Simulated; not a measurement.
# La (dhcp): from the first guess to the electronic structure

Task: find the zero-pressure cell of La (dhcp) and describe its electrons.

Method: DFT PBEsol, scalar-relativistic, plane waves, PAW.

**Measured values to compare with.**

From “In situ and real-time monitoring of structure formation during non-reactive sputter deposition of lanthanum and reactive sputter deposition of lanthanum nitride”, 2018, pmc:6068614, for a bulk crystal of La: lattice constant a 3.772 Å.

The runs below are set against these values where they give the same quantity.

## Step 1: The starting structure

The structure is hexagonal, space group P6_3/mmc (No. 194). Conventional cell: a = 3.770 Å, b = 3.770 Å, c = 12.130 Å, α = 90.00°, β = 90.00°, γ = 120.00°. La (site symmetry -3m) is surrounded by 12 La at 3.73 to 3.77 Å. Around La (site symmetry -6m2) lie 12 La at 3.73 to 3.77 Å.

Coordinates:

```
CELL_PARAMETERS angstrom
3.77000 0.00000 0.00000
-1.88500 3.26492 0.00000
0.00000 0.00000 12.13000
ATOMIC_POSITIONS crystal
La 0.00000 0.00000 0.00000
La 0.00000 0.00000 0.50000
La 0.33333 0.66667 0.25000
La 0.66667 0.33333 0.75000
```

## Step 2: Full relaxation

File input.yaml:

```yaml
crystal:
  lattice:
    - [3.77, 0.0, 0.0]
    - [-1.885, 3.2649157723, 0.0]
    - [0.0, 0.0, 12.13]
  atoms:
    - { symbol: La, position: [0.0, 0.0, 0.0] }
    - { symbol: La, position: [0.0, 0.0, 0.5] }
    - { symbol: La, position: [0.3333333333, 0.6666666667, 0.25] }
    - { symbol: La, position: [0.6666666667, 0.3333333333, 0.75] }
basis:
  ecutwfc: 420
  ecutrho_ratio: 4
kpoints:
  mp_grid: { grid: [14, 14, 4] }
hamiltonian:
  xc: pbesol
scf:
  occupations: { method: gaussian, width: 0.05 }
output:
  forces: true
  stress: true
  eigenvalues: true
relax:
  f_tol: 0.01
  max_steps: 60
  cell: { stress_tol: 0.15 }
```

Output:

```text
Warning: RAYON_NUM_THREADS=4 ignored (pool sized by the plan → 4); use --threads N
Engine: dft, x86_64-unknown-linux-gnu
Pseudopotentials: kind: paw
Pseudopotential: La, paw, valence charge 11, recommended cutoff 420 eV (normal), La.paw
Functional definition: PBEsol
  exchange = pbesol_x
  correlation = pbesol_c
Crystal: 4 atoms, lattice volume = 149.305 Å³
Basis set: ecut = 420 eV, 2909 PW (Γ), exchange–correlation on 54×54×180 points (8 copies of the dense FFT grid, shifted against one another)
Bands: 27, of which v1, the nominal top of the filled ones, is band 22 counted from 1 (21 counted from 0)
Symmetry: 24 space group operations
Space group: P63/mmc (ITA 194), of the structure as read, at distance tolerance 5.3e-5 Å
k-points: 72 of 784
Non-local potential: La, projectors of the file, l = 0: 3, l = 1: 2, l = 2: 2, l = 3: 3
PAW form: soft (Blöchl's): semilocal exchange-correlation on the pseudo side does not see the compensation charge
PAW frozen core: La, regenerated for the run's functional, and the local potential with it (the file was generated under x = pbe(κ = 0.804, μ = 0.2195149727645171), c = pbe(β = 0.06672455060314922))
PAW one-centre angular grid: La, 590 points (default); XC on 64 Gauss nodes
Initial density: superposition of atomic densities (neutral atoms: chi_scale 0, normalization atom), corrected by the library's trained network
Initial wavefunctions: pseudopotential atomic-orbital guess
Functional: x = pbesol(κ = 0.804, μ = 0.12345679012345678), c = pbesol(β = 0.046)
SCF iter   1: F=—  HF=-24645.011603 eV  |F-HF|=—  |Δ(HF+E_count)|=         —  Δρ=3.53e-3  dr2=1.94e-2  ethr=1.77e-3  ⟨swp⟩=7.4  Hψ=10476  notcnv=0
preconditioner: auto → Kerker (q_TF=auto, 2.226 Å⁻¹)  [metal: Δε(μ)=0.009 eV  Ē_g=11.913 eV  σ=0.050 eV  W_gap=0.10  n_scr=38 (ndim 8)  ℏωp=18.2 eV  f_vac=0.000  D(μ)=5.82/eV (n_scr^D=52)]
SCF iter   2: F=—  HF=-24645.008616 eV  |F-HF|=—  |Δ(HF+E_count)|=   2.99e-3  Δρ=2.19e-3  dr2=7.80e-3  ethr=4.41e-5  ⟨swp⟩=2.4  Hψ=4206  notcnv=0  defer=21
SCF iter   3: F=—  HF=-24645.008334 eV  |F-HF|=—  |Δ(HF+E_count)|=   2.82e-4  Δρ=3.41e-4  dr2=1.98e-4  ethr=1.77e-5  ⟨swp⟩=2.6  Hψ=3277  notcnv=0  defer=21
SCF iter   4: F=—  HF=-24645.008305 eV  |F-HF|=—  |Δ(HF+E_count)|=   2.85e-5  Δρ=8.57e-5  dr2=1.52e-5  ethr=4.50e-7  ⟨swp⟩=2.1  Hψ=2483  notcnv=0  defer=21
SCF iter   5: F=—  HF=-24645.008323 eV  |F-HF|=—  |Δ(HF+E_count)|=   1.75e-5  Δρ=2.61e-5  dr2=1.06e-6  ethr=3.46e-8  ⟨swp⟩=2.0  Hψ=3159  notcnv=0  defer=31
SCF iter   6: F=—  HF=-24645.008323 eV  |F-HF|=—  |Δ(HF+E_count)|=   1.42e-8  Δρ=6.89e-6  dr2=1.10e-7  ethr=2.27e-10  ⟨swp⟩=11.2  Hψ=11086  notcnv=0
SCF iter   7: F=-24645.008323 eV  HF=-24645.008323 eV  |F-HF|=1.67e-9  |Δ(HF+E_count)|=   6.80e-9  Δρ=1.62e-6  dr2=5.10e-9  ethr=2.27e-10  ⟨swp⟩=6.1  Hψ=8081  notcnv=0
SCF 1 converged in 7 iterations: F = -24645.008323 eV  dr2 = 5.10e-9
relax step   1: F+E_penalty+E_count = -24645.00832252 eV  Δ(F+E_penalty+E_count) = +0.000e0 eV  max|allowed force component| = 3.701e-17 eV/Å  Δτ_max = 0.0000 Å  P = -2.195 GPa  Ω = 149.305 Å³  (7 SCF iters, dr2 threshold 1.00e-7 eV, accepted)
Crystal: 4 atoms, lattice volume = 140.140 Å³
Basis set: ecut = 420 eV, 2763 PW (Γ), exchange–correlation on 54×54×180 points (8 copies of the dense FFT grid, shifted against one another)
Initial density: handed on by an earlier stage of this run
Initial wavefunctions: those handed on with the density
iter 1 solved again at ethr=2.91e-5 eV; its pass at ethr=3.10e-3 eV (dr2=1.28e-2 eV) is discarded
SCF iter   1: F=—  HF=-24645.099770 eV  |F-HF|=—  |Δ(HF+E_count)|=         —  Δρ=2.61e-3  dr2=1.17e-2  ethr=2.91e-5  ⟨swp⟩=2.7  Hψ=15666  notcnv=0
preconditioner: auto → Kerker (q_TF=auto, 2.249 Å⁻¹)  [metal: Δε(μ)=0.050 eV  Ē_g=11.939 eV  σ=0.050 eV  W_gap=0.44  n_scr=38 (ndim 8)  ℏωp=18.8 eV  f_vac=0.000  D(μ)=6.43/eV (n_scr^D=52)]
SCF iter   2: F=—  HF=-24645.096489 eV  |F-HF|=—  |Δ(HF+E_count)|=   3.28e-3  Δρ=1.34e-3  dr2=3.22e-3  ethr=2.66e-5  ⟨swp⟩=2.4  Hψ=2687  notcnv=0
SCF iter   3: F=—  HF=-24645.095126 eV  |F-HF|=—  |Δ(HF+E_count)|=   1.36e-3  Δρ=1.47e-4  dr2=2.28e-5  ethr=7.31e-6  ⟨swp⟩=2.1  Hψ=3605  notcnv=0
SCF iter   4: F=—  HF=-24645.095136 eV  |F-HF|=—  |Δ(HF+E_count)|=   9.44e-6  Δρ=2.58e-5  dr2=1.32e-6  ethr=5.17e-8  ⟨swp⟩=2.6  Hψ=3531  notcnv=0
SCF iter   5: F=-24645.095135 eV  HF=-24645.095136 eV  |F-HF|=1.27e-7  |Δ(HF+E_count)|=   2.09e-7  Δρ=6.93e-6  dr2=1.67e-7  ethr=9.09e-10  ⟨swp⟩=10.3  Hψ=11225  notcnv=0
SCF 2 converged in 5 iterations: F = -24645.095135 eV  dr2 = 1.67e-7
relax step   2: F+E_penalty+E_count = -24645.09513539 eV  Δ(F+E_penalty+E_count) = -8.681e-2 eV  max|allowed force component| = 1.850e-17 eV/Å  Δτ_max = 0.0000 Å  P = -0.769 GPa  Ω = 140.140 Å³  energy of the carried Pulay correction = +1.387e-4 eV  (5 SCF iters, dr2 threshold 4.00e-7 eV, accepted)
Crystal: 4 atoms, lattice volume = 135.649 Å³
Basis set: ecut = 420 eV, 2619 PW (Γ), exchange–correlation on 54×54×180 points (8 copies of the dense FFT grid, shifted against one another)
iter 1 solved again at ethr=8.65e-6 eV; its pass at ethr=3.10e-3 eV (dr2=3.80e-3 eV) is discarded
SCF iter   1: F=—  HF=-24645.106867 eV  |F-HF|=—  |Δ(HF+E_count)|=         —  Δρ=1.47e-3  dr2=3.68e-3  ethr=8.65e-6  ⟨swp⟩=1.7  Hψ=14147  notcnv=0
preconditioner: auto → Kerker (q_TF=auto, 2.262 Å⁻¹)  [metal: Δε(μ)=0.015 eV  Ē_g=11.922 eV  σ=0.050 eV  W_gap=0.17  n_scr=38 (ndim 8)  ℏωp=19.1 eV  f_vac=0.000  D(μ)=6.34/eV (n_scr^D=52)]
SCF iter   2: F=—  HF=-24645.105828 eV  |F-HF|=—  |Δ(HF+E_count)|=   1.04e-3  Δρ=7.58e-4  dr2=1.02e-3  ethr=8.37e-6  ⟨swp⟩=2.5  Hψ=3045  notcnv=0
SCF iter   3: F=—  HF=-24645.105392 eV  |F-HF|=—  |Δ(HF+E_count)|=   4.37e-4  Δρ=8.99e-5  dr2=7.84e-6  ethr=2.32e-6  ⟨swp⟩=2.1  Hψ=3592  notcnv=0
SCF iter   4: F=—  HF=-24645.105392 eV  |F-HF|=—  |Δ(HF+E_count)|=   2.12e-8  Δρ=1.67e-5  dr2=8.21e-7  ethr=9.09e-10  ⟨swp⟩=10.8  Hψ=11866  notcnv=0
SCF iter   5: F=-24645.105391 eV  HF=-24645.105391 eV  |F-HF|=3.35e-8  |Δ(HF+E_count)|=   7.18e-8  Δρ=6.76e-6  dr2=8.83e-8  ethr=9.09e-10  ⟨swp⟩=7.2  Hψ=8909  notcnv=0
SCF 3 converged in 5 iterations: F = -24645.105391 eV  dr2 = 8.83e-8
relax step   3: F+E_penalty+E_count = -24645.10539142 eV  Δ(F+E_penalty+E_count) = -1.026e-2 eV  max|allowed force component| = 2.794e-31 eV/Å  Δτ_max = 0.0000 Å  P = +0.058 GPa  Ω = 135.649 Å³  energy of the carried Pulay correction = +2.100e-4 eV  (5 SCF iters, dr2 threshold 4.00e-7 eV, accepted)
Basis set: ecut = 420 eV, 2619 PW (Γ), exchange–correlation on 50×50×160 points (8 copies of the dense FFT grid, shifted against one another)
Initial wavefunctions: pseudopotential atomic-orbital guess (no wavefunctions were taken with the density)
iter 1 solved again at ethr=1.01e-7 eV; its pass at ethr=3.10e-3 eV (dr2=4.43e-5 eV) is discarded
SCF iter   1: F=—  HF=-24645.105117 eV  |F-HF|=—  |Δ(HF+E_count)|=         —  Δρ=2.39e-5  dr2=2.09e-7  ethr=1.01e-7  ⟨swp⟩=4.3  Hψ=16369  notcnv=0
preconditioner: auto → Kerker (q_TF=auto, 2.262 Å⁻¹)  [metal: Δε(μ)=0.015 eV  Ē_g=11.927 eV  σ=0.050 eV  W_gap=0.17  n_scr=38 (ndim 8)  ℏωp=19.1 eV  f_vac=0.000  D(μ)=6.38/eV (n_scr^D=52)]
SCF iter   2: F=—  HF=-24645.105140 eV  |F-HF|=—  |Δ(HF+E_count)|=   2.35e-5  Δρ=1.29e-5  dr2=4.93e-8  ethr=4.76e-10  ⟨swp⟩=2.2  Hψ=3535  notcnv=0
SCF iter   3: F=—  HF=-24645.105140 eV  |F-HF|=—  |Δ(HF+E_count)|=   5.37e-8  Δρ=2.06e-6  dr2=7.32e-9  ethr=1.12e-10  ⟨swp⟩=2.5  Hψ=3559  notcnv=0
SCF iter   4: F=—  HF=-24645.105140 eV  |F-HF|=—  |Δ(HF+E_count)|=  3.57e-10  Δρ=6.39e-7  dr2=5.84e-10  ethr=1.66e-11  ⟨swp⟩=1.8  Hψ=2193  notcnv=0
SCF iter   5: F=-24645.105140 eV  HF=-24645.105140 eV  |F-HF|=3.64e-12  |Δ(HF+E_count)|=  2.18e-11  Δρ=1.15e-7  dr2=1.74e-11  ethr=1.00e-12  ⟨swp⟩=7.3  Hψ=8192  notcnv=0
SCF 4 converged in 5 iterations: F = -24645.105140 eV  dr2 = 1.74e-11
relax step   4: F+E_penalty+E_count = -24645.10514046 eV  Δ(F+E_penalty+E_count) = +2.510e-4 eV  max|allowed force component| = 6.361e-18 eV/Å  Δτ_max = 0.0000 Å  P = +0.060 GPa  Ω = 135.649 Å³  stress off target by 1.03e-1 GPa  SCF on the basis re-selected at this cell (its energy is not comparable with the rows above)  (5 SCF iters)
basis re-selected at this cell: Δ(F+E_penalty+E_count) = +2.510e-4 eV, ΔP = +0.002 GPa vs the last step (what re-selecting the basis moved, of the pressure what is left beyond the Pulay correction that the steps carried, after the strain that the cell walked since its last selection, with what the two solves' SCF thresholds leave and, on support functions, any second-order correction that the steps lacked; it is no measure of the basis error at this ecutwfc). The dense FFT grid was sized anew with the basis: this SCF ran on 25×25×80 points, the steps before it on 27×27×90, so part of this shift can come from that change (see relax.cell in the input reference). This SCF's stress stands 1.03e-1 GPa from its target on what of the cell is left free (relax.cell.stress_tol is 1.50e-1 GPa) and its largest allowed force component is 6.36e-18 eV/Å (relax.f_tol is 1.00e-2 eV/Å): within both
SCF converged after 5 iterations
Free energy (F): -24645.105140 eV
Harris-Foulkes:  -24645.105140 eV  (|F-HF|=3.64e-12)
Internal energy: -24645.097168 eV  (E = F + TS)
E sigma→0 (E₀):  -24645.101154 eV
Entropy (-TS):   -0.007972 eV (-1.993 meV/atom)
Fermi energy:    12.129578 eV
--- Per-component energies (eV) ---
  E_band       = -129.025475
  E_kinetic    = 777.639865
  E_local      = -1219.284357  (includes V_loc(G=0)·N_el)
  E_nonlocal   = 385.594032
  E_hartree    = 388.029398
  E_xc         = -555.489729
  E_vxc        = -591.867554  (∫ρ·V_xc dr)
  E_paw        = -21313.031693  (= ΣΔE_a)
  E_vpaw       = -257.166299  (= ΣTr[D̂ρ^β])
  E_aug_tail   = -0.000001  (compensation charges beyond the density's cutoff)
  E_ewald      = -3109.232721
  E_core_change = 0.678038  (= ΣΔE_core)
  E_smearing   = -0.007972  (= −TS)
  E_closure    = 0.000000  (closes the sum)
  Σ components = -24645.105140   (vs F -24645.105140, Δ=0.00e0)
--- Forces (eV/Å), atoms counted from 1 ---
  atom   1  La     0.00000000    -0.00000000     0.00000000
  atom   2  La     0.00000000     0.00000000     0.00000000
  atom   3  La     0.00000000     0.00000000     0.00000000
  atom   4  La    -0.00000000    -0.00000000     0.00000000
  max |Σ_I F_I| component: 2.31e-18 eV/Å
--- Stress (GPa, compression-positive) ---
        0.038104       0.000000       0.000000
       -0.000000       0.038104       0.000000
        0.000000       0.000000       0.103314
  P = ⅓ Tr σ = 0.0598 GPa (0.598 kbar)
--- Band table (eV; the first three rows and the last of 72) ---
  k-point 0: bands = ["-20.6416", "-20.4963", "-20.4915", "-20.3392", "-5.2116", "-4.3491", "-4.3440", "-3.6366", "-3.6366", "-3.5118", "-3.5118", "-3.5115", "-3.5115", "-3.3822", "-3.3822", "-3.3380", "8.9434", "10.2139", "10.3145", "10.3227", "12.6799", "12.8342", "13.3627", "13.3627", "13.3954", "13.4006", "13.4498"]
  k-point 1: bands = ["-20.6306", "-20.5513", "-20.4355", "-20.3512", "-5.1494", "-4.6908", "-3.9819", "-3.6272", "-3.6272", "-3.5600", "-3.5600", "-3.4627", "-3.4627", "-3.4219", "-3.3922", "-3.3922", "9.0830", "9.9502", "10.2488", "10.4088", "12.6766", "13.1365", "13.1532", "13.3852", "13.3852", "13.4565", "13.4565"]
  k-point 2: bands = ["-20.5990", "-20.5990", "-20.3853", "-20.3853", "-4.9693", "-4.9693", "-3.6533", "-3.6533", "-3.6005", "-3.6005", "-3.6005", "-3.6005", "-3.4206", "-3.4206", "-3.4206", "-3.4206", "9.4617", "9.4617", "10.3361", "10.3361", "12.8777", "12.8777", "13.4345", "13.4345", "13.4345", "13.4345", "13.4363"]
  k-point 71: bands = ["-20.3064", "-20.3064", "-20.2880", "-20.2880", "-4.8125", "-4.8125", "-4.7131", "-4.7131", "-4.4501", "-4.4501", "-4.3246", "-4.3246", "-3.8597", "-3.8597", "-3.7667", "-3.7667", "10.8165", "10.8165", "11.6833", "11.6833", "12.0567", "12.0567", "12.1646", "12.1646", "13.0981", "13.0981", "13.2072"]
--- Relaxed structure (3 steps of the walk, 3 accepted, 1 SCFs on fresh bases) ---
  F+E_penalty+E_count = -24645.10514046 eV   max|allowed force component| = 6.361e-18 eV/Å   (the final SCF, on the basis selected at the relaxed cell)
  cell:  # Å, volume = 135.6487 Å³
    - [3.6579650400725394, 0.0, 0.0]
    - [-1.8289825200362697, 3.1678906508581814, 0.0]
    - [0.0, 0.0, 11.705926650680873]
  atoms:
    - { symbol: La, position: [3.563158462765268e-35, -5.760610969758517e-37, 0.0] }
    - { symbol: La, position: [5.331832878900823e-35, -5.645398750363807e-36, 0.5] }
    - { symbol: La, position: [0.3333333333333333, 0.6666666666666667, 0.25] }
    - { symbol: La, position: [0.6666666666666669, 0.3333333333333333, 0.75] }
```

It took 44 s on 4 threads of an x86-64 CPU, shared host; peak memory 0.7 GiB.

Step by step:

```
step  energy from step 1 (meV/atom)  largest force component (eV/Å)  pressure (GPa)  volume (Å³/atom)
   1                            0.0                           0.000           -2.20            37.326
   2                          -21.7                           0.000           -0.77            35.035
   3                          -24.3                           0.000            0.06            33.912
   4                          -24.2                           0.000            0.06            33.912
```

Step 1 is the start. Step 4 repeats the geometry before it on a plane-wave basis chosen anew for the final cell, which shifts the energy by +0.1 meV/atom.

Read off: volume 33.912 Å³/atom, pressure 0.06 GPa, a metal on this mesh.

[end of part 1 of 2]
